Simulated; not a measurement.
# CsNiI3: a trial structure relaxed, part 2 of 3

Aim: relax CsNiI3 from this start, structure reported for this formula (P6_3/mmc, No. 194), and see where it ends.

DFT PBE, scalar-relativistic, plane waves, PAW. Earlier steps stand in the parts before.

## 4. Second relaxation

Contents of input.yaml:

```yaml
crystal:
  lattice:
    - [8.2152665662, 0.0, 0.0]
    - [-4.1076332831, 7.1146295452, 0.0]
    - [0.0, 0.0, 6.8391746052]
  atoms:
    - { symbol: Cs, position: [0.3333333333, 0.6666666667, 0.75] }
    - { symbol: Cs, position: [0.6666666667, 0.3333333333, 0.25] }
    - { symbol: Ni, position: [0.0, 0.0, 0.0], spin: 1.42 }
    - { symbol: Ni, position: [0.0, 0.0, 0.5], spin: 1.42 }
    - { symbol: I, position: [0.1530560959, 0.3061121919, 0.25], spin: 0.15 }
    - { symbol: I, position: [0.8469439041, 0.1530560959, 0.75], spin: 0.15 }
    - { symbol: I, position: [0.6938878081, 0.8469439041, 0.25], spin: 0.15 }
    - { symbol: I, position: [0.8469439041, 0.6938878081, 0.75], spin: 0.15 }
    - { symbol: I, position: [0.1530560959, 0.8469439041, 0.25], spin: 0.15 }
    - { symbol: I, position: [0.3061121919, 0.1530560959, 0.75], spin: 0.15 }
basis:
  ecutwfc: 420
kpoints:
  mp_grid: { grid: [6, 6, 6] }
hamiltonian:
  xc: pbe
scf:
  occupations: { method: gaussian, width: 0.02 }
output:
  forces: true
  stress: true
  eigenvalues: true
  populations: true
magnetization:
  spin_polarized: true
relax:
  adjacent_minimum: "off"
  f_tol: 0.01
  max_steps: 80
  cell: { stress_tol: 0.05 }
```

Run with:

```console
$ dft run input.yaml --threads 1 --pin off --max-ram 2560MiB --backend cpu --events-out ev --progress --plain --runs-dir out
```

The program printed:

```text
Warning: RAYON_NUM_THREADS=1 ignored (pool sized by the plan → 1); use --threads N
Engine: dft, aarch64-unknown-linux-gnu
Pseudopotentials: kind: paw
Pseudopotential: Cs, paw, valence charge 9, recommended cutoff 420 eV (normal), Cs.paw
Pseudopotential: Ni, paw, valence charge 18, recommended cutoff 420 eV (normal), Ni.paw
Pseudopotential: I, paw, valence charge 17, recommended cutoff 420 eV (normal), I.paw
Functional definition: PBE
  parameter kappa = 0.804
  parameter beta = 0.06672455060314922
  exchange = pbe_x(kappa = kappa, mu = beta*pi^2/3)
  correlation = pbe_c(beta = beta)
Crystal: 10 atoms, lattice volume = 399.740 Å³
Basis set: ecut = 420 eV, 7805 PW (Γ), exchange–correlation on 120×120×96 points (8 copies of the dense FFT grid, shifted against one another)
Bands: 96, of which v1, the nominal top of the filled ones, is band 78 counted from 1 (77 counted from 0)
Symmetry: 24 space group operations
Space group: P63/mmc (ITA 194), of the structure as read, at distance tolerance 7.4e-5 Å
Magnetic group: BNS 194.263 (UNI 1493), of the structure as read, at distance tolerance 7.4e-5 Å
k-points: 28 of 216
Non-local potential: Cs, projectors of the file, l = 0: 3, l = 1: 2, l = 2: 2, l = 3: 2
Non-local potential: Ni, projectors of the file, l = 0: 3, l = 1: 2, l = 2: 3, l = 3: 1
Non-local potential: I, projectors of the file, l = 0: 2, l = 1: 2, l = 2: 2, l = 3: 2
PAW form: soft (Blöchl's): semilocal exchange-correlation on the pseudo side does not see the compensation charge
PAW one-centre angular grid: Cs, 194 points (default); XC on 64 Gauss nodes
PAW one-centre angular grid: Ni, 590 points (default); XC on 64 Gauss nodes
PAW one-centre angular grid: I, 590 points (default); XC on 64 Gauss nodes
Initial density: superposition of atomic densities (chi_scale 0.1, normalization cell, long waves kept (reshape's long-wave potential 0.02 eV rms))
Starting moments: Σ|m| = 3.74 μB on 8 of 10 sites
Initial wavefunctions: pseudopotential atomic-orbital guess
Functional: x = pbe(κ = 0.804, μ = 0.2195149727645171), c = pbe(β = 0.06672455060314922)
SCF iter   1: F=—  HF=-68105.832737 eV  |F-HF|=—  |Δ(HF+E_count)|=         —  Δρ=5.36e-2 (↑3.63e-2 ↓5.36e-2)  dr2=2.74e1  dr2_m=4.90e-1  M=3.859 μB ∫|m|=3.868 μB  β_m=0.30  ethr=3.10e-3  ⟨swp⟩=7.4  Hψ=22078  notcnv=0  defer=114
Mixer restart at iter 1: flushing history
preconditioner: auto → Resta (q_TF=auto, 2.332 Å⁻¹)  ε∞=4.4  [insulator: Δε(μ)=0.021 eV  Ē_g=8.840 eV  σ=0.020 eV  W_gap=0.51  n_scr=70 (ndim 8)  ℏωp=16.2 eV  f_vac=0.090  D(μ)=4.08/eV (n_scr^D=20)  ε∞_Penn≈4.4]
spin=Collinear: Resta preconditioning applied to the charge; magnetization (m = ρ↑ − ρ↓) channel mixes plain (no charge-response kernel on spin).
SCF iter   2: F=—  HF=-68106.155562 eV  |F-HF|=—  |Δ(HF+E_count)|=   3.23e-1  Δρ=1.93e-2 (↑9.09e-3 ↓1.93e-2)  dr2=3.58e0  dr2_m=3.28e-1  M=4.000 μB ∫|m|=4.056 μB  β_m=0.32  ethr=3.10e-3  ⟨swp⟩=3.4  Hψ=11765  notcnv=0  defer=656
SCF iter   3: F=—  HF=-68105.423757 eV  |F-HF|=—  |Δ(HF+E_count)|=   7.32e-1  Δρ=1.26e-2 (↑7.83e-3 ↓1.26e-2)  dr2=2.15e0  dr2_m=1.18e-1  M=4.000 μB ∫|m|=4.071 μB  β_m=0.57  ethr=2.29e-3  ⟨swp⟩=2.5  Hψ=7092  notcnv=0  defer=705
SCF iter   4: F=—  HF=-68105.227672 eV  |F-HF|=—  |Δ(HF+E_count)|=   1.96e-1  Δρ=3.87e-3 (↑2.72e-3 ↓3.87e-3)  dr2=1.87e-1  dr2_m=1.89e-3  M=4.000 μB ∫|m|=4.159 μB  β_m=0.79  ethr=1.38e-3  ⟨swp⟩=3.6  Hψ=8783  notcnv=0  defer=704
SCF iter   5: F=—  HF=-68105.274375 eV  |F-HF|=—  |Δ(HF+E_count)|=         —  Δρ=1.45e-3 (↑6.65e-4 ↓1.45e-3)  dr2=1.58e-2  dr2_m=2.50e-3  M=4.000 μB ∫|m|=4.176 μB  β_m=0.79  ethr=1.20e-4  ⟨swp⟩=3.3  Hψ=7712  notcnv=0  defer=705
Mixer restart at iter 5: flushing history
SCF iter   6: F=—  HF=-68105.278712 eV  |F-HF|=—  |Δ(HF+E_count)|=   4.34e-3  Δρ=1.41e-3 (↑1.20e-3 ↓1.41e-3)  dr2=1.99e-2  dr2_m=9.23e-5  M=4.000 μB ∫|m|=4.178 μB  β_m=0.79  ethr=1.01e-5  ⟨swp⟩=2.7  Hψ=10202  notcnv=0  defer=705
SCF iter   7: F=—  HF=-68105.278869 eV  |F-HF|=—  |Δ(HF+E_count)|=   1.57e-4  Δρ=1.71e-3 (↑7.83e-4 ↓1.71e-3)  dr2=1.80e-2  dr2_m=8.86e-4  M=4.000 μB ∫|m|=4.182 μB  β_m=0.54  ethr=1.01e-5  ⟨swp⟩=2.5  Hψ=10267  notcnv=0  defer=705
SCF iter   8: F=—  HF=-68105.276298 eV  |F-HF|=—  |Δ(HF+E_count)|=   2.57e-3  Δρ=1.61e-4 (↑1.16e-4 ↓1.61e-4)  dr2=4.95e-4  dr2_m=5.48e-6  M=4.000 μB ∫|m|=4.182 μB  β_m=0.70  ethr=1.01e-5  ⟨swp⟩=2.1  Hψ=8476  notcnv=0  defer=700
SCF iter   9: F=—  HF=-68105.276537 eV  |F-HF|=—  |Δ(HF+E_count)|=   2.40e-4  Δρ=3.81e-5 (↑3.34e-5 ↓3.81e-5)  dr2=2.11e-5  dr2_m=1.88e-6  M=4.000 μB ∫|m|=4.183 μB  β_m=0.83  ethr=3.17e-7  ⟨swp⟩=2.0  Hψ=7302  notcnv=0  defer=700
SCF iter  10: F=—  HF=-68105.276565 eV  |F-HF|=—  |Δ(HF+E_count)|=   2.78e-5  Δρ=1.69e-5 (↑1.03e-5 ↓1.69e-5)  dr2=2.38e-6  dr2_m=6.98e-8  M=4.000 μB ∫|m|=4.183 μB  β_m=0.91  ethr=1.35e-8  ⟨swp⟩=2.0  Hψ=7604  notcnv=0  defer=700
SCF iter  11: F=—  HF=-68105.276567 eV  |F-HF|=—  |Δ(HF+E_count)|=   1.81e-6  Δρ=5.69e-6 (↑2.75e-6 ↓5.69e-6)  dr2=3.07e-7  dr2_m=1.22e-8  M=4.000 μB ∫|m|=4.183 μB  β_m=0.95  ethr=1.53e-9  ⟨swp⟩=2.0  Hψ=7995  notcnv=0  defer=700
SCF iter  12: F=—  HF=-68105.276567 eV  |F-HF|=—  |Δ(HF+E_count)|=   3.14e-7  Δρ=4.81e-6 (↑2.48e-6 ↓4.81e-6)  dr2=1.59e-7  dr2_m=5.79e-9  M=4.000 μB ∫|m|=4.183 μB  β_m=0.90  ethr=1.97e-10  ⟨swp⟩=2.0  Hψ=7287  notcnv=0  defer=700
SCF iter  13: F=-68105.276567 eV  HF=-68105.276567 eV  |F-HF|=1.98e-8  |Δ(HF+E_count)|=   8.43e-9  Δρ=2.26e-6 (↑3.63e-7 ↓2.26e-6)  dr2=2.60e-8  dr2_m=3.49e-9  M=4.000 μB ∫|m|=4.183 μB  ethr=6.41e-11  ⟨swp⟩=16.9  Hψ=33087  notcnv=0
SCF 1 converged in 13 iterations: F = -68105.276567 eV  dr2 = 2.60e-8
relax step   1: F+E_penalty+E_count = -68105.27656709 eV  Δ(F+E_penalty+E_count) = +0.000e0 eV  max|allowed force component| = 5.577e-3 eV/Å  Δτ_max = 0.0000 Å  P = +0.012 GPa  Ω = 399.740 Å³  (13 SCF iters, dr2 threshold 1.00e-7 eV, accepted)
Initial density: handed on by an earlier stage of this run
Starting moments: Σ|m| = 3.74 μB on 8 of 10 sites; this step starts from the density that it was given
Initial wavefunctions: pseudopotential atomic-orbital guess (no wavefunctions were taken with the density)
iter 1 solved again at ethr=5.54e-7 eV; its pass at ethr=3.10e-3 eV (dr2=8.64e-4 eV) is discarded
SCF iter   1: F=—  HF=-68105.276369 eV  |F-HF|=—  |Δ(HF+E_count)|=         —  Δρ=8.85e-7 (↑6.75e-7 ↓8.85e-7)  dr2=1.49e-8  dr2_m=1.39e-10  M=4.000 μB ∫|m|=4.183 μB  β_m=0.65  ethr=5.54e-7  ⟨swp⟩=5.9  Hψ=38567  notcnv=0  defer=5
eigensolver tolerance schedule: the retry pair's looser diagonalisation over-reported the residual by 57824.43 of it (diagonalisation noise at an unbounded share of the residual, at the tolerance the schedule requests for it); recorded, not acted on — ethr = c·dr2/N_el stays at c = 1.0e-1
preconditioner: auto → Resta (q_TF=auto, 2.332 Å⁻¹)  ε∞=4.0  [insulator: Δε(μ)=0.504 eV  Ē_g=9.353 eV  σ=0.020 eV  W_gap=1.00  n_scr=70 (ndim 8)  ℏωp=16.2 eV  f_vac=0.134  D(μ)=0.00/eV (n_scr^D=0)  ε∞_Penn≈4.0]
spin=Collinear: Resta preconditioning applied to the charge; magnetization (m = ρ↑ − ρ↓) channel mixes plain (no charge-response kernel on spin).
SCF iter   2: F=—  HF=-68105.276567 eV  |F-HF|=—  |Δ(HF+E_count)|=   1.98e-4  Δρ=6.95e-7 (↑6.95e-7 ↓4.92e-7)  dr2=7.31e-9  dr2_m=1.43e-10  M=4.000 μB ∫|m|=4.183 μB  β_m=0.35  ethr=9.58e-12  ⟨swp⟩=4.0  Hψ=15956  notcnv=0
SCF iter   3: F=—  HF=-68105.276567 eV  |F-HF|=—  |Δ(HF+E_count)|=   1.57e-9  Δρ=3.55e-7 (↑2.68e-7 ↓3.55e-7)  dr2=1.83e-9  dr2_m=9.57e-11  M=4.000 μB ∫|m|=4.183 μB  β_m=0.67  ethr=4.68e-12  ⟨swp⟩=3.0  Hψ=9668  notcnv=0
SCF iter   4: F=—  HF=-68105.276567 eV  |F-HF|=—  |Δ(HF+E_count)|=  4.95e-10  Δρ=2.66e-7 (↑2.66e-7 ↓1.32e-7)  dr2=4.41e-10  dr2_m=2.68e-11  M=4.000 μB ∫|m|=4.183 μB  β_m=0.66  ethr=1.17e-12  ⟨swp⟩=2.0  Hψ=9296  notcnv=0
SCF iter   5: F=—  HF=-68105.276567 eV  |F-HF|=—  |Δ(HF+E_count)|=  3.06e-10  Δρ=1.61e-7 (↑1.43e-7 ↓1.61e-7)  dr2=6.54e-10  dr2_m=3.75e-12  M=4.000 μB ∫|m|=4.183 μB  β_m=0.83  ethr=1.00e-12  ⟨swp⟩=2.0  Hψ=9296  notcnv=0
SCF iter   6: F=—  HF=-68105.276567 eV  |F-HF|=—  |Δ(HF+E_count)|=    0.00e0  Δρ=1.10e-7 (↑1.07e-7 ↓1.10e-7)  dr2=3.54e-10  dr2_m=7.12e-13  M=4.000 μB ∫|m|=4.183 μB  β_m=0.91  ethr=1.00e-12  ⟨swp⟩=1.0  Hψ=5376  notcnv=0
SCF iter   7: F=—  HF=-68105.276567 eV  |F-HF|=—  |Δ(HF+E_count)|=    0.00e0  Δρ=7.46e-8 (↑7.40e-8 ↓7.46e-8)  dr2=1.44e-10  dr2_m=2.21e-13  M=4.000 μB ∫|m|=4.183 μB  β_m=0.68  ethr=1.00e-12  ⟨swp⟩=1.0  Hψ=5376  notcnv=0
SCF iter   8: F=-68105.276567 eV  HF=-68105.276567 eV  |F-HF|=0.00e0  |Δ(HF+E_count)|=  4.37e-11  Δρ=4.11e-8 (↑4.10e-8 ↓4.11e-8)  dr2=3.45e-11  dr2_m=9.42e-14  M=4.000 μB ∫|m|=4.183 μB  ethr=1.00e-12  ⟨swp⟩=4.9  Hψ=18993  notcnv=0
SCF 2 converged in 8 iterations: F = -68105.276567 eV  dr2 = 3.45e-11
relax step   2: F+E_penalty+E_count = -68105.27656711 eV  Δ(F+E_penalty+E_count) = -1.973e-8 eV  max|allowed force component| = 5.587e-3 eV/Å  Δτ_max = 0.0000 Å  P = +0.012 GPa  Ω = 399.740 Å³  stress off target by 2.41e-2 GPa  SCF on the basis re-selected at this cell (its energy is not comparable with the rows above)  (8 SCF iters)
basis re-selected at this cell: Δ(F+E_penalty+E_count) = -1.973e-8 eV, ΔP = +0.000 GPa vs the last step (what re-selecting the basis moved, of the pressure what is left beyond the Pulay correction that the steps carried, after the strain that the cell walked since its last selection, with what the two solves' SCF thresholds leave and, on support functions, any second-order correction that the steps lacked; it is no measure of the basis error at this ecutwfc). This SCF's stress stands 2.41e-2 GPa from its target on what of the cell is left free (relax.cell.stress_tol is 5.00e-2 GPa) and its largest allowed force component is 5.59e-3 eV/Å (relax.f_tol is 1.00e-2 eV/Å): within both
SCF converged after 8 iterations
Magnetization: 4.0000 μB (80.0000 up, 76.0000 down)
Absolute magnetization: 4.1830 μB (∫|ρ↑−ρ↓|, with the PAW one-centre terms)
Spin contamination: 0.0082 ħ² per cell (⟨S²⟩ above its minimum at these occupations)
Per-site moments (μB) at R_I (Å): [(0.007482259030111584, 1.696280983961985), (0.007482259030111992, 1.6962809839619846), (1.2943368491026723, 1.1421508369515339), (1.2943368491026739, 1.1421508369515336), (0.1407282808628034, 1.1421508369515339), (0.14072828086280317, 1.1421508369515339), (0.1407282808628035, 1.142150836951534), (0.14072828086280345, 1.142150836951534), (0.14072828086280345, 1.142150836951534), (0.14072828086280306, 1.1421508369515336)]
Free energy (F): -68105.276567 eV
Harris-Foulkes:  -68105.276567 eV  (|F-HF|=0.00e0)
Internal energy: -68105.276567 eV  (E = F + TS)
E sigma→0 (E₀):  -68105.276567 eV
Fermi energy:    5.711979 eV
--- Per-component energies (eV) ---
  E_band       = -3419.350707
  E_kinetic    = 1974.560017
  E_local      = -29045.932495  (includes V_loc(G=0)·N_el)
  E_nonlocal   = 805.480622
  E_hartree    = 13848.759874
  E_xc         = -1280.796538
  E_vxc        = -1235.251978  (∫ρ·V_xc dr)
  E_paw        = -42304.613761  (= ΣΔE_a)
  E_vpaw       = -3615.727381  (= ΣTr[D̂ρ^β])
  E_aug_tail   = 0.000984  (compensation charges beyond the density's cutoff)
  E_ewald      = -12102.735271
  E_smearing   = -0.000000  (= −TS)
  E_closure    = 0.000000  (closes the sum)
  Σ components = -68105.276567   (vs F -68105.276567, Δ=0.00e0)
--- Forces (eV/Å), atoms counted from 1 ---
  atom   1  Cs    -0.00000000     0.00000000     0.00000000
  atom   2  Cs    -0.00000000    -0.00000000    -0.00000000
  atom   3  Ni    -0.00000000     0.00000000     0.00000000
  atom   4  Ni    -0.00000000     0.00000000     0.00000000
  atom   5  I      0.00000000     0.00558691     0.00000000
  atom   6  I     -0.00483841     0.00279346     0.00000000
  atom   7  I     -0.00483841    -0.00279346    -0.00000000
  atom   8  I      0.00000000    -0.00558691    -0.00000000
  atom   9  I      0.00483841    -0.00279346    -0.00000000
  atom  10  I      0.00483841     0.00279346     0.00000000
  max |Σ_I F_I| component: 3.47e-18 eV/Å
--- Stress (GPa, compression-positive) ---
        0.024115       0.000000      -0.000000
       -0.000000       0.024115      -0.000000
       -0.000000      -0.000000      -0.010976
  P = ⅓ Tr σ = 0.0124 GPa (0.124 kbar)
--- Band table (eV; the first three rows and the last of 56) ---
  k-point 0 ↑: bands = ["-98.4212", "-98.4212", "-58.8261", "-58.8241", "-58.8059", "-58.8059", "-58.8058", "-58.8058", "-38.9873", "-38.9867", "-38.9865", "-38.9857", "-38.9857", "-38.9857", "-38.9857", "-38.9857", "-38.9855", "-38.9855", "-38.9854", "-38.9854", "-38.9063", "-38.9063", "-38.9063", "-38.9063", "-38.9046", "-38.9045", "-38.8931", "-38.8931", "-38.8931", "-38.8925", "-38.8925", "-38.8920", "-38.8714", "-38.8713", "-38.8710", "-38.8710", "-38.8710", "-38.8710", "-15.8484", "-15.8452", "-7.3131", "-6.6672", "-6.5935", "-6.5935", "-6.3533", "-6.3533", "-2.7314", "-2.7019", "-2.7019", "-2.6814", "-2.6510", "-2.6510", "0.6391", "1.0407", "1.7085", "1.9548", "1.9548", "2.2015", "2.2015", "2.5777", "2.5777", "2.7249", "2.7249", "2.8824", "2.8824", "3.4495", "3.5739", "3.5739", "3.9451", "4.0944", "4.1739", "4.1739", "4.4513", "4.5040", "4.5040", "4.8743", "4.8743", "4.8848", "5.4603", "5.4603", "8.2142", "8.4278", "9.5066", "9.5249", "9.8209", "9.8209", "9.8805", "10.2758", "10.2758", "10.6375", "10.6375", "11.4546", "11.4546", "12.1492", "12.4175", "12.4574"]
  k-point 1 ↑: bands = ["-98.4212", "-98.4212", "-58.8260", "-58.8243", "-58.8059", "-58.8059", "-58.8058", "-58.8058", "-38.9873", "-38.9868", "-38.9864", "-38.9857", "-38.9857", "-38.9857", "-38.9857", "-38.9857", "-38.9855", "-38.9855", "-38.9854", "-38.9854", "-38.9063", "-38.9063", "-38.9063", "-38.9063", "-38.9046", "-38.9045", "-38.8931", "-38.8930", "-38.8930", "-38.8925", "-38.8925", "-38.8921", "-38.8714", "-38.8713", "-38.8710", "-38.8710", "-38.8710", "-38.8710", "-15.8481", "-15.8454", "-7.2764", "-6.7190", "-6.5773", "-6.5773", "-6.3692", "-6.3692", "-2.7223", "-2.7018", "-2.7018", "-2.6842", "-2.6571", "-2.6571", "0.6939", "1.0495", "1.7947", "1.9849", "1.9849", "2.1803", "2.1803", "2.3404", "2.3404", "2.7311", "2.7311", "3.0743", "3.0743", "3.3696", "3.6652", "3.6652", "3.9537", "4.1396", "4.1912", "4.1912", "4.2679", "4.5394", "4.5394", "4.8220", "4.9128", "4.9128", "5.3990", "5.3990", "8.0610", "8.7094", "9.4949", "9.7662", "9.7662", "9.8773", "9.8781", "9.8781", "9.9949", "11.0387", "11.0773", "11.0773", "11.6132", "11.6132", "12.0262", "12.0262"]
  k-point 2 ↑: bands = ["-98.4212", "-98.4212", "-58.8256", "-58.8246", "-58.8059", "-58.8059", "-58.8058", "-58.8058", "-38.9872", "-38.9869", "-38.9862", "-38.9859", "-38.9857", "-38.9857", "-38.9857", "-38.9857", "-38.9855", "-38.9855", "-38.9854", "-38.9854", "-38.9063", "-38.9063", "-38.9063", "-38.9063", "-38.9046", "-38.9045", "-38.8929", "-38.8929", "-38.8929", "-38.8926", "-38.8926", "-38.8923", "-38.8714", "-38.8713", "-38.8710", "-38.8710", "-38.8710", "-38.8710", "-15.8474", "-15.8459", "-7.1722", "-6.8526", "-6.5331", "-6.5331", "-6.4128", "-6.4128", "-2.7060", "-2.6987", "-2.6987", "-2.6897", "-2.6722", "-2.6722", "0.8309", "1.0511", "2.0500", "2.0738", "2.0738", "2.1356", "2.1356", "2.1770", "2.1770", "2.4685", "2.4685", "3.0193", "3.4987", "3.4987", "3.7641", "3.7641", "3.9738", "4.0478", "4.2678", "4.2721", "4.2721", "4.5883", "4.5883", "4.6594", "4.9699", "4.9699", "5.2449", "5.2449", "8.0143", "8.9306", "9.4753", "9.4753", "9.5000", "9.9706", "9.9706", "10.0314", "10.5092", "10.5755", "10.9904", "10.9904", "11.0864", "11.0864", "12.0914", "12.2285"]
  k-point 27 ↓: bands = ["-96.8074", "-96.8074", "-57.2507", "-57.2507", "-57.2323", "-57.2323", "-57.2323", "-57.2323", "-38.9490", "-38.9490", "-38.9486", "-38.9486", "-38.9486", "-38.9486", "-38.9474", "-38.9474", "-38.9462", "-38.9462", "-38.9461", "-38.9461", "-38.8803", "-38.8803", "-38.8802", "-38.8802", "-38.8787", "-38.8787", "-38.8687", "-38.8687", "-38.8686", "-38.8686", "-38.8685", "-38.8685", "-38.8517", "-38.8517", "-38.8514", "-38.8514", "-38.8514", "-38.8514", "-15.8433", "-15.8433", "-6.8164", "-6.8164", "-6.4122", "-6.4122", "-6.3165", "-6.3165", "-2.6774", "-2.6774", "-2.6427", "-2.6427", "-2.6397", "-2.6397", "1.4127", "1.4127", "2.2818", "2.2818", "2.3613", "2.3613", "2.8533", "2.8533", "3.0699", "3.0699", "3.3131", "3.3131", "4.1037", "4.1037", "4.1122", "4.1122", "4.1400", "4.1400", "4.6053", "4.6053", "4.7442", "4.7442", "4.7751", "4.7751", "6.0623", "6.0623", "6.1624", "6.1624", "9.4169", "9.4169", "10.2573", "10.2573", "10.7365", "10.7365", "10.7632", "10.7632", "10.8344", "10.8344", "11.7703", "11.7703", "11.7707", "11.7707", "11.8470", "11.8470"]
--- Relaxed structure (1 steps of the walk, 1 accepted, 1 SCFs on fresh bases) ---
  F+E_penalty+E_count = -68105.27656711 eV   max|allowed force component| = 5.587e-3 eV/Å   (the final SCF, on the basis selected at the relaxed cell)
  cell:  # Å, volume = 399.7400 Å³
    - [8.215266566205685, 0.0, 0.0]
    - [-4.107633283102842, 7.114629545195077, 0.0]
    - [0.0, 0.0, 6.8391746052]
  atoms:
    - { symbol: Cs, position: [0.33333333333333326, 0.6666666666666666, 0.7499999999999999] }
    - { symbol: Cs, position: [0.6666666666666667, 0.33333333333333326, 0.24999999999999997] }
    - { symbol: Ni, position: [0.0, 0.0, 0.0] }
    - { symbol: Ni, position: [0.0, 0.0, 0.49999999999999994] }
    - { symbol: I, position: [0.1530560959333333, 0.3061121918666666, 0.24999999999999997] }
    - { symbol: I, position: [0.8469439040666666, 0.1530560959333333, 0.7499999999999999] }
    - { symbol: I, position: [0.6938878081333332, 0.8469439040666664, 0.24999999999999997] }
    - { symbol: I, position: [0.8469439040666666, 0.6938878081333332, 0.7499999999999999] }
    - { symbol: I, position: [0.15305609593333325, 0.8469439040666664, 0.24999999999999997] }
    - { symbol: I, position: [0.3061121918666666, 0.1530560959333333, 0.7499999999999999] }
--- Löwdin populations: 10 sites ---
  site symbol       q [e]    m [muB]
     0     Cs      8.2906     0.0073
     1     Cs      8.2906     0.0073
     2     Ni     17.3023     1.2387
     3     Ni     17.3023     1.2387
     4      I     17.3767     0.2530
     5      I     17.3767     0.2530
     6      I     17.3767     0.2530
     7      I     17.3767     0.2530
     8      I     17.3767     0.2530
     9      I     17.3767     0.2530
  spilling = 0.003550 (of n_electrons = 156.000000)
```

It took 6.6 min on 1 thread of Arm Neoverse V2, shared host; peak memory 1.8 GiB.

The steps of the relaxation:

```
step  E - E(step 1) (eV/cell)  largest force component (eV/Å)  pressure (GPa)  volume (Å³)
   1                   0.0000                          0.0056            0.01       399.74
   2                   0.0000                          0.0056            0.01       399.74
```

Step 1 is the start. Step 2 repeats the geometry before it on a plane-wave basis chosen anew for that cell, so its energy need not be comparable with the rows above.

|  | before | after | change |
| --- | --- | --- | --- |
| a (Å) | 8.215 | 8.215 | 0.0 % |
| b (Å) | 8.215 | 8.215 | 0.0 % |
| c (Å) | 6.839 | 6.839 | 0.0 % |
| volume (Å³/atom) | 39.97 | 39.97 | 0.0 % |
| shortest distance (Å) | 2.769 | 2.769 | 0.0 % |
| space group (0.01 Å) | P6_3/mmc | P6_3/mmc | same |

Forces and stress were held to the start's 24 operations: a distortion of lower symmetry was not tested.

By site:

| atom | moment in the atom's sphere (μB) | Löwdin electrons |
| --- | --- | --- |
| Cs1 | 0.01 | 8.29 |
| Cs2 | 0.01 | 8.29 |
| Ni3 | 1.29 | 17.30 |
| Ni4 | 1.29 | 17.30 |
| I5 | 0.14 | 17.38 |
| I6 | 0.14 | 17.38 |
| I7 | 0.14 | 17.38 |
| I8 | 0.14 | 17.38 |
| I9 | 0.14 | 17.38 |
| I10 | 0.14 | 17.38 |

The Löwdin counts miss 0.55 of the 156 electrons, which the atomic orbitals do not span, so they are no charges.

[end of part 2 of 3]
